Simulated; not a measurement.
# Ti2AlC: from a guess to a relaxed structure

Where does this trial cell of Ti2AlC go when cell and atoms are let free?

Program: an electronic-structure code. Level of theory: DFT PBE, scalar-relativistic, plane waves, PAW. These are calculated values, not measurements.

2 further runs of the same task are left out: 1 that didn't finish, 1 set aside as unsound or not needed.

## (1) Starting point

The structure is hexagonal, space group P6_3/mmc (No. 194). The conventional cell has a = 3.057 Å, b = 3.057 Å, c = 13.686 Å, α = 90.00°, β = 90.00°, γ = 120.00°. Ti (site symmetry 3m) is surrounded by 3 C at 2.11 Å. Around Al (site symmetry -6m2) lie 6 Ti at 2.88 Å and 6 Al at 3.06 Å. C (site symmetry -3m) has 6 Ti at 2.11 Å as nearest neighbours.

Structure file:

```cif
data_structure
_symmetry_space_group_name_H-M 'P 1'
_symmetry_Int_Tables_number 1
_cell_length_a 3.0574
_cell_length_b 3.0574
_cell_length_c 13.6860
_cell_angle_alpha 90.000
_cell_angle_beta 90.000
_cell_angle_gamma 120.000
_cell_volume 110.80
loop_
_atom_site_label
_atom_site_type_symbol
_atom_site_fract_x
_atom_site_fract_y
_atom_site_fract_z
_atom_site_occupancy
Ti1 Ti 0.33333 0.66667 0.08401 1
Ti2 Ti 0.66667 0.33333 0.58401 1
Ti3 Ti 0.66667 0.33333 0.91599 1
Ti4 Ti 0.33333 0.66667 0.41599 1
Al1 Al 0.33333 0.66667 0.75000 1
Al2 Al 0.66667 0.33333 0.25000 1
C1 C 0.00000 0.00000 0.00000 1
C2 C 0.00000 0.00000 0.50000 1
```

The start is a polymorph listed in a database, not an invented cell.

## (2) The guess as it stands, on a coarse mesh

input.yaml reads:

```yaml
crystal:
  lattice:
    - [3.05744834, 0.0, 0.0]
    - [-1.52872417, 2.64782793, 0.0]
    - [0.0, 0.0, 13.68597984]
  atoms:
    - { symbol: Ti, position: [0.33333333, 0.66666667, 0.08401311] }
    - { symbol: Ti, position: [0.66666667, 0.33333333, 0.58401311] }
    - { symbol: Ti, position: [0.66666667, 0.33333333, 0.91598689] }
    - { symbol: Ti, position: [0.33333333, 0.66666667, 0.41598689] }
    - { symbol: Al, position: [0.33333333, 0.66666667, 0.75] }
    - { symbol: Al, position: [0.66666667, 0.33333333, 0.25] }
    - { symbol: C, position: [0.0, 0.0, 0.0] }
    - { symbol: C, position: [0.0, 0.0, 0.5] }
basis:
  ecutwfc: 420
kpoints:
  mp_grid: { grid: [6, 6, 2] }
hamiltonian:
  xc: pbe
scf:
  occupations: { method: gaussian, width: 0.1 }
  lower_state_search: "off"
output:
  forces: true
  stress: true
  eigenvalues: true
```

On the command line:

```bash
$ dft run input.yaml --threads 1 --pin off --max-ram 2560MiB --backend cpu --events-out ev --progress --plain --runs-dir out
```

What it wrote, cut to the lines that bear on the results:

```text
[...]
SCF converged after 7 iterations
Free energy (F): -11581.344929 eV
[...]
E sigma→0 (E₀):  -11581.337374 eV
Entropy (-TS):   -0.015110 eV (-1.889 meV/atom)
Fermi energy:    11.633919 eV
[...]
--- Forces (eV/Å), atoms counted from 1 ---
  atom   1  Ti     0.00000000     0.00000000    -0.08551806
  atom   2  Ti     0.00000000    -0.00000000    -0.08551806
  atom   3  Ti    -0.00000000    -0.00000000     0.08551806
  atom   4  Ti     0.00000000     0.00000000     0.08551806
  atom   5  Al     0.00000000     0.00000000     0.00000000
  atom   6  Al     0.00000000    -0.00000000     0.00000000
  atom   7  C     -0.00000000     0.00000000     0.00000000
  atom   8  C     -0.00000000     0.00000000     0.00000000
[...]
--- Stress (GPa, compression-positive) ---
        1.014806       0.000000       0.000000
        0.000000       1.014806       0.000000
        0.000000       0.000000       1.190557
  P = ⅓ Tr σ = 1.0734 GPa (10.734 kbar)
--- Band table (eV; the first three rows and the last of 14) ---
[...]
```

Run time: 11 s. Hardware: 1 thread of Intel Xeon at 2.50GHz (Skylake/Cascade Lake), shared host; peak memory 0.4 GiB.

From the probe: pressure 1.1 GPa, largest force 0.09 eV/Å, gap on this mesh none (metal). The coarse relaxation is skipped.

## (3) Spin check on a coarse mesh

input.yaml reads:

```yaml
crystal:
  lattice:
    - [3.05744834, 0.0, 0.0]
    - [-1.52872417, 2.64782793, 0.0]
    - [0.0, 0.0, 13.68597984]
  atoms:
    - { symbol: Ti, position: [0.33333333, 0.66666667, 0.08401311], spin: 1.0 }
    - { symbol: Ti, position: [0.66666667, 0.33333333, 0.58401311], spin: 1.0 }
    - { symbol: Ti, position: [0.66666667, 0.33333333, 0.91598689], spin: 1.0 }
    - { symbol: Ti, position: [0.33333333, 0.66666667, 0.41598689], spin: 1.0 }
    - { symbol: Al, position: [0.33333333, 0.66666667, 0.75] }
    - { symbol: Al, position: [0.66666667, 0.33333333, 0.25] }
    - { symbol: C, position: [0.0, 0.0, 0.0] }
    - { symbol: C, position: [0.0, 0.0, 0.5] }
basis:
  ecutwfc: 420
kpoints:
  mp_grid: { grid: [6, 6, 2] }
hamiltonian:
  xc: pbe
scf:
  occupations: { method: gaussian, width: 0.1 }
  lower_state_search: "off"
output:
  forces: true
  stress: true
  eigenvalues: true
  populations: true
magnetization:
  spin_polarized: true
```

On the command line:

```bash
$ dft run input.yaml --threads 1 --pin off --max-ram 2560MiB --backend cpu --events-out ev --progress --plain --runs-dir out
```

What it wrote, cut to the lines that bear on the results:

```text
[...]
SCF converged after 14 iterations
Magnetization: -0.0000 μB (31.0000 up, 31.0000 down)
Absolute magnetization: 0.0000 μB (∫|ρ↑−ρ↓|, with the PAW one-centre terms)
Spin contamination: 0.0000 ħ² per cell (⟨S²⟩ above its minimum at these occupations)
[...]
Free energy (F): -11581.344929 eV
[...]
E sigma→0 (E₀):  -11581.337374 eV
Entropy (-TS):   -0.015110 eV (-1.889 meV/atom)
Fermi energy:    11.633931 eV
[...]
  P = ⅓ Tr σ = 1.0733 GPa (10.733 kbar)
--- Band table (eV; the first three rows and the last of 28) ---
[...]
--- Löwdin populations: 8 sites ---
  site symbol       q [e]    m [muB]
     0     Ti     11.2785    -0.0000
     1     Ti     11.2785    -0.0000
     2     Ti     11.2785    -0.0000
     3     Ti     11.2785    -0.0000
     4     Al      3.4640     0.0000
     5     Al      3.4640     0.0000
     6      C      4.8041     0.0000
     7      C      4.8041     0.0000
  spilling = 0.005639 (of n_electrons = 62.000000)
```

It took 39 s on 1 thread of Intel Xeon at 2.50GHz (Skylake/Cascade Lake), shared host; peak memory 0.46 GiB.

Site by site:

| atom | Löwdin electrons |
| --- | --- |
| Ti1 | 11.28 |
| Ti2 | 11.28 |
| Ti3 | 11.28 |
| Ti4 | 11.28 |
| Al5 | 3.46 |
| Al6 | 3.46 |
| C7 | 4.80 |
| C8 | 4.80 |

The Löwdin counts miss 0.35 of the 62 electrons, which the atomic orbitals do not span, so they are no charges.

The same cell is solved with trial moments on Ti. The largest site moment that stays is 0.00 μB and the cell's total 0.00 μB. The workflow keeps spin only above 0.25 μB on a site, so the next run goes without spin.

(Part 1 of 3 ends here.)
